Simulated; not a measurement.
# GeNH2 (doublet): one geometry, many settings at a displaced geometry (v1)

Aim: run GeNH2 (doublet) at one geometry under a spread of methods and options, and see what each costs and gives.

Program: an electronic-structure code, Gaussian basis. Level of theory: the settings change from run to run. These are calculated values, not measurements.

20 further runs of the same task are left out: 7 that didn't finish, 13 set aside as unsound or not needed.

## (1) The system

The geometry is a PBE0/def2-TZVP stationary point (not a proven minimum) with its atoms shifted at random (size 0.040 Å). No spin-orbit coupling is included. The filled d shell of Ge may be among the frozen orbitals whatever the setting's name suggests; the logs give the count.

4 atoms, charge 0, spin multiplicity 2.

Atoms are counted from 1 here; the program's logs count them from 0.

Bond lengths: Ge1–N2 1.743 Å, Ge1–H3 1.542 Å, Ge1–H4 1.537 Å. Angles: N2–Ge1–H3 120.5°, N2–Ge1–H4 120.8°, H3–Ge1–H4 118.8°.

## (2) CCSD on ROHF/cc-pVDZ

Contents of in.yaml:

```yaml
crystal:
  periodic: [false, false, false]
  atoms:
    - {symbol: Ge, position_ang: [0.000228, 0.002283, 0.257552]}
    - {symbol: N, position_ang: [-0.000605, -0.013860, -1.485601]}
    - {symbol: H, position_ang: [0.047359, 1.337959, 1.026737]}
    - {symbol: H, position_ang: [-0.055418, -1.309874, 1.056539]}
basis:
  gaussian: {orbitals: cc-pVDZ, point_charges: [{charge: 0.50, position_ang: [4.872, 0.546, 0.287]}]}
magnetization: {spin_polarized: false, initial_magnetization: 1}
correlation: {method: ccsd, electrons: outside_noble_gas}
scf: {lower_state_search: off}
```

The run is started by

```bash
$ dft run in.yaml --threads 1 --pin off --events-out ev --progress --plain --max-ram 2393MiB
```

Standard output, shortened:

```text
Functional definition: HF
  name "HF"
  cite "Fock, Z. Phys. 61, 126 (1930) doi:10.1007/BF01340294"
  parent pbe
[...]
549 factors; integrals over basis functions are off by at most 1.1e-3 eV
[...]
mean field -57982.60648434 eV, -2130.8214862774 hartree, gradient 1.8e-6 eV, S^2 0.750000; 0 other end points of the search recorded, 0 dependent functions left out
15 core orbitals not correlated: weight in the atoms' cores, before any rotation towards them, 0.998 or more for the frozen orbitals, at most 0.003 for the correlated occupied ones
reference -57982.60648434 eV, -2130.8214862774 hartree; 6, 5 occupied and 30, 31 virtual orbitals, 549 factors
second order -6.46927411 eV of doubles, -0.07328507 eV of singles
cycle   1  -6.87307038 eV  change   -3.3e-1 eV  update   1.1e-1
[...]
cycle  15  -7.34485220 eV  change    6.2e-6 eV  update   7.6e-6
Total energy: -57989.95133655 eV, -2131.0914046173 hartree
Checks for a lower state left out: stability, starts, cluster_reference, orbital_swaps, neighbouring_geometries, increment
```

Run time: 0.96 s. Hardware: 1 thread of Arm Neoverse V2, shared host.

From the report: correlation -7.3449 eV; T1 0.037; largest double amplitude 0.17.

## (3) MP2 on ROHF/cc-pVDZ

Contents of in.yaml:

```yaml
crystal:
  periodic: [false, false, false]
  atoms:
    - {symbol: Ge, position_ang: [0.000228, 0.002283, 0.257552]}
    - {symbol: N, position_ang: [-0.000605, -0.013860, -1.485601]}
    - {symbol: H, position_ang: [0.047359, 1.337959, 1.026737]}
    - {symbol: H, position_ang: [-0.055418, -1.309874, 1.056539]}
basis:
  gaussian: {orbitals: cc-pVDZ}
magnetization: {spin_polarized: false, initial_magnetization: 1}
correlation: {method: mp2, electrons: outside_noble_gas}
output: {forces: true}
```

The command is unchanged.

Standard output, shortened:

```text
Functional definition: HF
  name "HF"
  cite "Fock, Z. Phys. 61, 126 (1930) doi:10.1007/BF01340294"
  parent pbe
[...]
549 factors; integrals over basis functions are off by at most 1.1e-3 eV
[...]
mean field -57982.64563848 eV, -2130.8229251653 hartree, gradient 2.4e-6 eV, S^2 0.750000; 4 other end points of the search recorded, 0 dependent functions left out
unrestricted determinant -57983.38425055 eV, -2130.8500686583 hartree, S^2 1.3997
15 core orbitals not correlated: weight in the atoms' cores, before any rotation towards them, 0.998 or more for the frozen orbitals, at most 0.003 for the correlated occupied ones
reference -57982.64563848 eV, -2130.8229251653 hartree; 6, 5 occupied and 30, 31 virtual orbitals, 549 factors
second order -6.45445981 eV of doubles, -0.07289635 eV of singles
[...]
Total energy: -57989.17299464 eV, -2131.0628010798 hartree
Atom 0 at     0.000228     0.002283     0.257552 Å, force    -0.009027     0.081967     0.593527 eV/Å
Atom 1 at    -0.000605    -0.013860    -1.485601 Å, force     0.003553    -0.010878    -0.726668 eV/Å
Atom 2 at     0.047359     1.337959     1.026737 Å, force    -0.003974    -0.211408     0.049638 eV/Å
Atom 3 at    -0.055418    -1.309874     1.056539 Å, force     0.009448     0.140318     0.083503 eV/Å
Dipole moment:     0.000488     0.003452     0.598700 e Å
```

Run time: 2 s. Hardware: 1 thread of Arm Neoverse V2, shared host.

## (4) NEVPT2(5,5)/cc-pVDZ

Edit in.yaml of step 3 so:

```diff
@@ -10,3 +10,2 @@
 magnetization: {spin_polarized: false, initial_magnetization: 1}
-correlation: {method: mp2, electrons: outside_noble_gas}
-output: {forces: true}
+correlation: {method: sc_nevpt2, electrons: outside_noble_gas, active_space: {window: {electrons: 5, orbitals: 5}}}
```

The command is unchanged.

Standard output:

```text
Functional definition: HF
  name "HF"
  cite "Fock, Z. Phys. 61, 126 (1930) doi:10.1007/BF01340294"
  parent pbe
  exchange = exact_x
  correlation = 0
549 factors; integrals over basis functions are off by at most 1.1e-3 eV
mean field evaluation 1: about -57978.9836 eV, gradient 3.0e1 eV
mean field evaluation 2: about -57978.9861 eV, gradient 3.0e1 eV
mean field evaluation 4: about -57982.5587 eV, gradient 3.0e0 eV
mean field evaluation 8: about -57982.6447 eV, gradient 2.3e-1 eV
mean field evaluation 16: about -57981.9568 eV, gradient 3.1e0 eV
mean field evaluation 32: about -57982.6278 eV, gradient 1.3e0 eV
mean field -57982.64563848 eV, -2130.8229251653 hartree, gradient 2.4e-6 eV, S^2 0.750000; 4 other end points of the search recorded, 0 dependent functions left out
reference -57982.64563848 eV, -2130.8229251653 hartree; 21, 20 occupied and 30, 31 virtual orbitals, 549 factors
state -57984.73457749 eV, -2130.8996922579 hartree
state -57984.73457749 eV, -2130.8996922579 hartree; corrected -57989.22003752 eV, -2131.0645298738 hartree
Total energy: -57989.22003752 eV, -2131.0645298738 hartree
```

Wall time 1.9 s (1 thread of Arm Neoverse V2, shared host).

From the report: 100 determinants; active occupations 1.96, 1.86, 1.00, 0.14, 0.04.

## (5) MP2 on ROHF/cc-pVDZ

Edit in.yaml of step 4 so:

```diff
@@ -10,2 +10,2 @@
 magnetization: {spin_polarized: false, initial_magnetization: 1}
-correlation: {method: sc_nevpt2, electrons: outside_noble_gas, active_space: {window: {electrons: 5, orbitals: 5}}}
+correlation: {method: mp2, electrons: outside_noble_gas}
```

Same command.

Standard output, shortened:

```text
Functional definition: HF
  name "HF"
  cite "Fock, Z. Phys. 61, 126 (1930) doi:10.1007/BF01340294"
  parent pbe
[...]
549 factors; integrals over basis functions are off by at most 1.1e-3 eV
[...]
mean field -57982.64563848 eV, -2130.8229251653 hartree, gradient 2.4e-6 eV, S^2 0.750000; 4 other end points of the search recorded, 0 dependent functions left out
unrestricted determinant -57983.38425055 eV, -2130.8500686583 hartree, S^2 1.3997
15 core orbitals not correlated: weight in the atoms' cores, before any rotation towards them, 0.998 or more for the frozen orbitals, at most 0.003 for the correlated occupied ones
reference -57982.64563848 eV, -2130.8229251653 hartree; 6, 5 occupied and 30, 31 virtual orbitals, 549 factors
second order -6.45445981 eV of doubles, -0.07289635 eV of singles
Total energy: -57989.17299464 eV, -2131.0628010798 hartree
```

Wall time 1.4 s (1 thread of Arm Neoverse V2, shared host).

## (6) BCCD(T) on UHF/cc-pVDZ

Edit in.yaml of step 5 so:

```diff
@@ -9,3 +9,4 @@
   gaussian: {orbitals: cc-pVDZ}
-magnetization: {spin_polarized: false, initial_magnetization: 1}
-correlation: {method: mp2, electrons: outside_noble_gas}
+magnetization: {spin_polarized: true, initial_magnetization: 1}
+correlation: {method: bccd_t, electrons: outside_noble_gas, diis_vectors: 2}
+output: {forces: true}
```

Launched as before.

Standard output, shortened:

```text
Functional definition: HF
  name "HF"
  cite "Fock, Z. Phys. 61, 126 (1930) doi:10.1007/BF01340294"
  parent pbe
[...]
549 factors; integrals over basis functions are off by at most 1.1e-3 eV
[...]
mean field -57983.38425055 eV, -2130.8500686584 hartree, gradient 1.4e-6 eV, S^2 1.399712; 14 other end points of the search recorded, 0 dependent functions left out
determinant -57983.38425055 eV, -2130.8500686584 hartree, with singles and doubles -57989.94831945 eV, -2131.0912937409 hartree
determinant -57982.73047096 eV, -2130.8260427015 hartree, with singles and doubles -57989.87833701 eV, -2131.0887219337 hartree
determinant -57981.44432863 eV, -2130.7787778427 hartree, with singles and doubles -57988.33851615 eV, -2131.0321345608 hartree
determinant -57981.19282520 eV, -2130.7695352619 hartree, with singles and doubles -57987.08251645 eV, -2130.9859774235 hartree
[...]
15 core orbitals not correlated: weight in the atoms' cores, before any rotation towards them, 0.994 or more for the frozen orbitals, at most 0.005 for the correlated occupied ones
reference -57983.38425055 eV, -2130.8500686584 hartree; 6, 5 occupied and 30, 31 virtual orbitals, 549 factors
second order -5.24089662 eV of doubles, -0.00000000 eV of singles
cycle   1  -6.58500287 eV  change    1.7e-2 eV  update   6.4e-2
[...]
cycle  37  -6.56873379 eV  change   -7.9e-7 eV  update   1.1e-6
perturbative correction -0.31833658 eV, -0.0116986536 hartree
[...]
Total energy: -57990.27132093 eV, -2131.1031638264 hartree
Atom 0 at     0.000228     0.002283     0.257552 Å, force    -0.004995     0.080944     0.747411 eV/Å
Atom 1 at    -0.000605    -0.013860    -1.485601 Å, force     0.002366    -0.012896    -0.974024 eV/Å
Atom 2 at     0.047359     1.337959     1.026737 Å, force    -0.001126    -0.099893     0.095442 eV/Å
Atom 3 at    -0.055418    -1.309874     1.056539 Å, force     0.003755     0.031844     0.131171 eV/Å
Dipole moment:     0.000210     0.003338     0.575089 e Å
```

It took 15 s on 1 thread of Arm Neoverse V2, shared host.

From the report: ⟨S²⟩ of the determinant 1.400 (pure doublet: 0.75); correlation -6.8871 eV; largest double amplitude 0.16. The determinant is far from a pure spin state, so its energy mixes those of several spin states (harmless only where they are near-degenerate, as at dissociation).

## (7) BCCD(T)/cc-pVDZ

Edit in.yaml of step 6 so:

```diff
@@ -10,3 +10,5 @@
 magnetization: {spin_polarized: true, initial_magnetization: 1}
-correlation: {method: bccd_t, electrons: outside_noble_gas, diis_vectors: 2}
+hamiltonian: {xc: {name: PBE}}
+correlation: {method: bccd_t, electrons: outside_noble_gas}
+accuracy: high
 output: {forces: true}
```

Launched as before.

Standard output, shortened:

```text
Functional definition: PBE
  name "PBE"
  cite "Perdew, Burke & Ernzerhof, Phys. Rev. Lett. 77, 3865 (1996) doi:10.1103/PhysRevLett.77.3865"
  parent pbe
[...]
1082 factors; integrals over basis functions are off by at most 4.5e-9 eV
[...]
mean field -58025.99249099 eV, -2132.4158926135 hartree, gradient 7.0e-8 eV, S^2 0.776197; 0 other end points of the search recorded, 0 dependent functions left out
15 core orbitals not correlated: weight in the atoms' cores, before any rotation towards them, 0.996 or more for the frozen orbitals, at most 0.003 for the correlated occupied ones
reference -57981.84150805 eV, -2130.7933739172 hartree; 6, 5 occupied and 30, 31 virtual orbitals, 1082 factors
second order -7.13309615 eV of doubles, -0.53974460 eV of singles
cycle   1  -7.33620817 eV  change    3.3e-1 eV  update   1.3e-1
[...]
cycle  33  -7.81768887 eV  change  -2.1e-10 eV  update  4.8e-10
perturbative correction -0.31986212 eV, -0.0117547161 hartree
[...]
Total energy: -57989.97905905 eV, -2131.0924234004 hartree
Atom 0 at     0.000228     0.002283     0.257552 Å, force    -0.004872     0.081402     0.790618 eV/Å
Atom 1 at    -0.000605    -0.013860    -1.485601 Å, force     0.002328    -0.013395    -1.027274 eV/Å
Atom 2 at     0.047359     1.337959     1.026737 Å, force    -0.000749    -0.089070     0.100314 eV/Å
Atom 3 at    -0.055418    -1.309874     1.056539 Å, force     0.003293     0.021063     0.136342 eV/Å
Dipole moment:     0.000219     0.003338     0.575984 e Å
```

Run time: 21 s. Hardware: 1 thread of Arm Neoverse V2, shared host; peak memory 0.32 GiB.

From the report: ⟨S²⟩ of the determinant 0.776 (pure doublet: 0.75); correlation -8.1376 eV; largest double amplitude 0.16.

## (8) BCCD(T) on ROHF/cc-pVDZ

Edit in.yaml of step 7 so:

```diff
@@ -9,4 +9,3 @@
   gaussian: {orbitals: cc-pVDZ}
-magnetization: {spin_polarized: true, initial_magnetization: 1}
-hamiltonian: {xc: {name: PBE}}
+magnetization: {spin_polarized: false, initial_magnetization: 1}
 correlation: {method: bccd_t, electrons: outside_noble_gas}
```

Launched as before.

Standard output, shortened:

```text
Functional definition: HF
  name "HF"
  cite "Fock, Z. Phys. 61, 126 (1930) doi:10.1007/BF01340294"
  parent pbe
[...]
1082 factors; integrals over basis functions are off by at most 4.5e-9 eV
[...]
mean field -57982.64586545 eV, -2130.8229335062 hartree, gradient 3.1e-8 eV, S^2 0.750000; 7 other end points of the search recorded, 0 dependent functions left out
[...]
determinant -57982.64586545 eV, -2130.8229335062 hartree, with singles and doubles -57989.96996078 eV, -2131.0920890454 hartree
determinant -57981.39159654 eV, -2130.7768399739 hartree, with singles and doubles -57988.33695965 eV, -2131.0320773607 hartree
determinant -57980.21274066 eV, -2130.7335178195 hartree, with singles and doubles -57987.67698303 eV, -2131.0078236673 hartree
determinant -57979.41659698 eV, -2130.7042600790 hartree, with singles and doubles -57986.10084752 eV, -2130.9499017555 hartree
[...]
15 core orbitals not correlated: weight in the atoms' cores, before any rotation towards them, 0.998 or more for the frozen orbitals, at most 0.003 for the correlated occupied ones
reference -57982.64586545 eV, -2130.8229335062 hartree; 6, 5 occupied and 30, 31 virtual orbitals, 1082 factors
second order -6.45449342 eV of doubles, -0.07289611 eV of singles
cycle   1  -7.29037123 eV  change    3.8e-2 eV  update   2.8e-2
[...]
cycle  30  -7.30828303 eV  change  -3.4e-10 eV  update  4.8e-10
perturbative correction -0.31920734 eV, -0.0117306534 hartree
[...]
Total energy: -57990.27335582 eV, -2131.1032386074 hartree
Atom 0 at     0.000228     0.002283     0.257552 Å, force    -0.004958     0.081034     0.758005 eV/Å
Atom 1 at    -0.000605    -0.013860    -1.485601 Å, force     0.002352    -0.013002    -0.985575 eV/Å
Atom 2 at     0.047359     1.337959     1.026737 Å, force    -0.001127    -0.099615     0.095917 eV/Å
Atom 3 at    -0.055418    -1.309874     1.056539 Å, force     0.003733     0.031582     0.131653 eV/Å
Dipole moment:     0.000213     0.003335     0.574843 e Å
```

Run time: 21 s. Hardware: 1 thread of Arm Neoverse V2, shared host; peak memory 0.31 GiB.

From the report: correlation -7.6275 eV; largest double amplitude 0.16.

## (9) CCSDT on ROHF/6-31G

Edit in.yaml of step 8 so:

```diff
@@ -8,6 +8,7 @@
 basis:
-  gaussian: {orbitals: cc-pVDZ}
+  gaussian: {orbitals: 6-31G, point_charges: [{charge: -1.00, position_ang: [3.232, 0.567, -0.976]}]}
 magnetization: {spin_polarized: false, initial_magnetization: 1}
-correlation: {method: bccd_t, electrons: outside_noble_gas}
-accuracy: high
+hamiltonian: {pseudopotentials: {relativity: none}}
+correlation: {method: ccsdt, electrons: outside_noble_gas}
+scf: {lower_state_search: full}
 output: {forces: true}
```

Launched as before.

Standard output, shortened:

```text
Functional definition: HF
  name "HF"
  cite "Fock, Z. Phys. 61, 126 (1930) doi:10.1007/BF01340294"
  parent pbe
[...]
784 factors; integrals over basis functions are off by at most 7.0e-8 eV
[...]
mean field -57973.43126945 eV, -2130.4843033493 hartree, gradient 1.4e-6 eV, S^2 0.750000; 12 other end points of the search recorded, 0 dependent functions left out
[...]
determinant -57973.43126945 eV, -2130.4843033493 hartree, with singles and doubles -57978.47076449 eV, -2130.6695013759 hartree
determinant -57972.28903999 eV, -2130.4423271908 hartree, with singles and doubles -57976.83629611 eV, -2130.6094357708 hartree
determinant -57971.08415004 eV, -2130.3980483019 hartree, with singles and doubles -57976.29783284 eV, -2130.5896476106 hartree
determinant -57970.31571676 eV, -2130.3698088995 hartree, with singles and doubles -57974.43499044 eV, -2130.5211894152 hartree
[...]
15 core orbitals not correlated: weight in the atoms' cores, before any rotation towards them, 0.994 or more for the frozen orbitals, at most 0.005 for the correlated occupied ones
reference -57973.43126945 eV, -2130.4843033493 hartree; 6, 5 occupied and 21, 22 virtual orbitals, 784 factors
second order -4.41321217 eV of doubles, -0.02230999 eV of singles
cycle   1  -4.56198603 eV  change   -1.2e-1 eV  update   1.2e-1
[...]
cycle  27  -5.26642867 eV  change   -3.0e-7 eV  update   2.9e-7
[...]
Total energy: -57978.69769812 eV, -2130.6778410333 hartree
Atom 0 at     0.000228     0.002283     0.257552 Å, force     0.442860     0.359919     1.244459 eV/Å
Atom 1 at    -0.000605    -0.013860    -1.485601 Å, force    -0.379526    -0.158574    -2.153655 eV/Å
Atom 2 at     0.047359     1.337959     1.026737 Å, force     0.064644     0.085274     0.288549 eV/Å
Atom 3 at    -0.055418    -1.309874     1.056539 Å, force     0.042640    -0.262304     0.324070 eV/Å
Dipole moment:     0.259245     0.036146     0.568011 e Å
```

Run time: 42 s. Hardware: 1 thread of Arm Neoverse V2, shared host; peak memory 0.45 GiB.

From the report: correlation -5.2664 eV; T1 0.036; largest double amplitude 0.21.

## (10) CCSDT on UHF/cc-pVDZ

Contents of in.yaml:

```yaml
crystal:
  periodic: [false, false, false]
  atoms:
    - {symbol: Ge, position_ang: [0.000228, 0.002283, 0.257552]}
    - {symbol: N, position_ang: [-0.000605, -0.013860, -1.485601]}
    - {symbol: H, position_ang: [0.047359, 1.337959, 1.026737]}
    - {symbol: H, position_ang: [-0.055418, -1.309874, 1.056539]}
basis:
  gaussian: {orbitals: cc-pVDZ, fitting: {mean_field: def2-universal-jkfit}}
magnetization: {spin_polarized: true, initial_magnetization: 1}
hamiltonian: {pseudopotentials: {relativity: scalar}}
correlation: {method: ccsdt, electrons: outside_noble_gas}
output: {forces: true}
```

The command is unchanged.

Standard output, shortened:

```text
Functional definition: HF
  name "HF"
  cite "Fock, Z. Phys. 61, 126 (1930) doi:10.1007/BF01340294"
  parent pbe
[...]
379 factors; integrals over basis functions are off by at most 3.7e-1 eV
[...]
mean field -58449.86017383 eV, -2147.9927426499 hartree, gradient 1.8e-6 eV, S^2 1.403513; 13 other end points of the search recorded, 0 dependent functions left out
determinant -58449.86017383 eV, -2147.9927426499 hartree, with singles and doubles -58456.43239349 eV, -2148.2342672676 hartree
determinant -58449.20078711 eV, -2147.9685106349 hartree, with singles and doubles -58456.36000412 eV, -2148.2316070076 hartree
determinant -58447.91183900 eV, -2147.9211426657 hartree, with singles and doubles -58454.81776528 eV, -2148.1749307756 hartree
determinant -58447.67216144 eV, -2147.9123346780 hartree, with singles and doubles -58453.57212386 eV, -2148.1291542976 hartree
[...]
15 core orbitals not correlated: weight in the atoms' cores, before any rotation towards them, 0.994 or more for the frozen orbitals, at most 0.005 for the correlated occupied ones
reference -58449.86017383 eV, -2147.9927426499 hartree; 6, 5 occupied and 30, 31 virtual orbitals, 379 factors
second order -5.24362066 eV of doubles, -0.00000000 eV of singles
cycle   1  -5.88674043 eV  change   -6.4e-1 eV  update   1.0e-1
[...]
cycle  26  -6.94913922 eV  change   -2.8e-7 eV  update   4.7e-7
[...]
Total energy: -58456.80931305 eV, -2148.2481188060 hartree
Relativity: scalar
Atom 0 at     0.000228     0.002283     0.257552 Å, force    -0.005012     0.079748     0.756880 eV/Å
Atom 1 at    -0.000605    -0.013860    -1.485601 Å, force     0.002231    -0.012058    -0.895208 eV/Å
Atom 2 at     0.047359     1.337959     1.026737 Å, force    -0.003911    -0.173357     0.052556 eV/Å
Atom 3 at    -0.055418    -1.309874     1.056539 Å, force     0.006692     0.105667     0.085772 eV/Å
Dipole moment:     0.000128     0.003270     0.565056 e Å
```

Wall time 1.9 min (1 thread of Arm Neoverse V2, shared host); peak memory 1 GiB.

From the report: ⟨S²⟩ of the determinant 1.404 (pure doublet: 0.75); correlation -6.9491 eV; T1 0.089; largest double amplitude 0.23. The determinant is far from a pure spin state, so its energy mixes those of several spin states (harmless only where they are near-degenerate, as at dissociation).

## (11) The runs in one table

Where basis and cores are those of an earlier RCCSDT(Q)/cc-pVDZ run (-57990.3543 eV), and the state is the same kind, the miss against it is given.

```
                                       level         correlated  functions  energy (eV)  from RCCSDT(Q) (meV)     time
CCSD on ROHF/cc-pVDZ (beside a point charge)  outside noble gas         51  -57989.9513                         0.96 s
                         MP2 on ROHF/cc-pVDZ  outside noble gas         51  -57989.1730                1181.3      2 s
                         NEVPT2(5,5)/cc-pVDZ  outside noble gas         51  -57989.2200                1134.2    1.9 s
                         MP2 on ROHF/cc-pVDZ  outside noble gas         51  -57989.1730                1181.3    1.4 s
                      BCCD(T) on UHF/cc-pVDZ  outside noble gas         51  -57990.2713                  82.9     15 s
           BCCD(T)/cc-pVDZ (on PBE orbitals)  outside noble gas         51  -57989.9791                 375.2     21 s
                     BCCD(T) on ROHF/cc-pVDZ  outside noble gas         51  -57990.2734                  80.9     21 s
 CCSDT on ROHF/6-31G (beside a point charge)  outside noble gas         42  -57978.6977                           42 s
       CCSDT on UHF/cc-pVDZ (relativity set)  outside noble gas         51  -58456.8093                        1.9 min
```

## (12) Outcome

```
quantity                                                 value
    runs                                                     9
quickest  CCSD on ROHF/cc-pVDZ (beside a point charge), 0.96 s
 slowest        CCSDT on UHF/cc-pVDZ (relativity set), 1.9 min
```

What this shows: Total energies in different bases, with other cores or another treatment of relativity can't be set against each other. CCSDT on UHF/cc-pVDZ (relativity set) took 118 times as long as CCSD on ROHF/cc-pVDZ (beside a point charge); the jobs differ in more than the method. Among the correlated runs with a miss given, it spans +81 to +1181 meV. Cores frozen from Kohn-Sham orbitals shift the total energy.
